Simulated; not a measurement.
# AlAu: a trial structure relaxed, part 2 of 2

Aim: relax AlAu from this start, structure listed in a database for this formula (P2_1/m, No. 11), and see where it ends.

DFT PBE, scalar-relativistic, plane waves, PAW. Earlier steps stand in the parts before.

### 4 Variant: occupations.width 0.3, n_extra_bands 4

The input, input.yaml:

```yaml
crystal:
  lattice:
    - [6.3619785637, 0.0, 0.0852063349]
    - [0.0, 3.5632680568, 0.0]
    - [-0.0833804396, 0.0, 6.240733835]
  atoms:
    - { symbol: Al, position: [0.5713594731, 0.75, 0.822727965] }
    - { symbol: Al, position: [0.4286405269, 0.25, 0.177272035] }
    - { symbol: Al, position: [0.9286263127, 0.75, 0.3227302587] }
    - { symbol: Al, position: [0.0713736873, 0.25, 0.6772697413] }
    - { symbol: Au, position: [0.3118506481, 0.75, 0.4919498773] }
    - { symbol: Au, position: [0.6881493519, 0.25, 0.5080501227] }
    - { symbol: Au, position: [0.1881514538, 0.75, 0.9919586241] }
    - { symbol: Au, position: [0.8118485462, 0.25, 0.0080413759] }
basis:
  ecutwfc: 420
kpoints:
  mp_grid: { grid: [6, 10, 6] }
hamiltonian:
  xc: pbe
scf:
  occupations: { method: gaussian, width: 0.3 }
  n_extra_bands: 4
output:
  forces: true
  eigenvalues: true
  stress: true
```

Run with:

```console
$ dft run input.yaml --threads 1 --pin off --max-ram 2560MiB --backend cpu --events-out ev --progress --plain --runs-dir out
```

Log, cut to the lines that bear on the results:

```text
Warning: 4 symmetry operations that the atoms keep within the bar at which the run's group was sought (crystal.symmetry.tolerance 1.0e-5, or twice it) were not taken beside the 4 unitary ones that the detection took (of a slab, those that keep its plane). If the more symmetric cell is [...]
Warning: RAYON_NUM_THREADS=1 ignored (pool sized by the plan → 1); use --threads N
scf.n_extra_bands = 4 over 44 filled bands (N_el = 88.0): the run solves 48 bands
[...]
Pseudopotentials: kind: paw
Pseudopotential: Al, paw, valence charge 3, recommended cutoff 420 eV (normal), Al.paw
Pseudopotential: Au, paw, valence charge 19, recommended cutoff 420 eV (normal), Au.paw
Functional definition: PBE
[...]
Crystal: 8 atoms, lattice volume = 141.499 Å³
Basis set: ecut = 420 eV, 2747 PW (Γ), exchange–correlation on 90×48×90 points (8 copies of the dense FFT grid, shifted against one another)
Bands: 48, of which v1, the nominal top of the filled ones, is band 44 counted from 1 (43 counted from 0)
Symmetry: 4 space group operations
[...]
SCF iter   6: F=-54750.592497 eV  HF=-54750.592497 eV  |F-HF|=8.00e-10  |Δ(HF+E_count)|=   3.97e-8  Δρ=2.51e-6  dr2=1.15e-8  ethr=1.14e-10  ⟨swp⟩=5.3  Hψ=23640  notcnv=0
[...]
SCF converged after 6 iterations
Free energy (F): -54750.592497 eV
[...]
E sigma→0 (E₀):  -54750.548824 eV
Entropy (-TS):   -0.087348 eV (-10.918 meV/atom)
Fermi energy:    13.916500 eV
[...]
--- Forces (eV/Å), atoms counted from 1 ---
  atom   1  Al     0.00079088    -0.00000000     0.00192974
  atom   2  Al    -0.00079088     0.00000000    -0.00192974
  atom   3  Al    -0.00035921     0.00000000     0.00186816
  atom   4  Al     0.00035921    -0.00000000    -0.00186816
  atom   5  Au    -0.00008452    -0.00000000    -0.00928165
  atom   6  Au     0.00008452     0.00000000     0.00928165
  atom   7  Au     0.00020024     0.00000000    -0.00933314
  atom   8  Au    -0.00020024    -0.00000000     0.00933314
[...]
--- Stress (GPa, compression-positive) ---
       -0.110437       0.000000      -0.007423
        0.000000      -0.046452      -0.000000
       -0.007423      -0.000000       0.258076
  P = ⅓ Tr σ = 0.0337 GPa (0.337 kbar)
--- Band table (eV; the first three rows and the last of 120) ---
[...]
```

It took 50 s on 1 thread of Arm Neoverse V1, shared host; peak memory 0.73 GiB.

| run | ending | energy change | pressure (GPa) | gap (eV) | force (eV/Å) | cycles | time |
| --- | --- | --- | --- | --- | --- | --- | --- |
| step 3 | converged | 0 | 0.0 | 0.00 | 0.01 | - | 7.2 min |
| variant | converged | +0.2 meV/atom (σ→0) | 0.0 | 0.00 | 0.01 | 6 | 50 s |

Changing the smearing and band count hardly moves the energy: +0.2 meV/atom.

### 5 Results

This closing draws on all 2 parts. Changes of volume or cell count from the first structure of part 1.

Formation energies count from the elements, computed with the same settings in runs not shown here.

```
                          quantity                                                                      value
                              cell  a = 6.241 Å, b = 3.563 Å, c = 6.363 Å, α = 90.00°, β = 90.00°, γ = 90.00°
                       space group                                                              Pnma (No. 62)
                            volume                                                              17.69 Å³/atom
                   gap on the mesh                                                               none (metal)
formation energy from the elements                                                             -0.404 eV/atom
```

What this shows: The structure ended in another space group than at the start: P2_1/m to Pnma. With -0.40 eV/atom it lies under the elements, which doesn't yet make it stable against other compounds of them. Spin-orbit coupling is left out for Au.
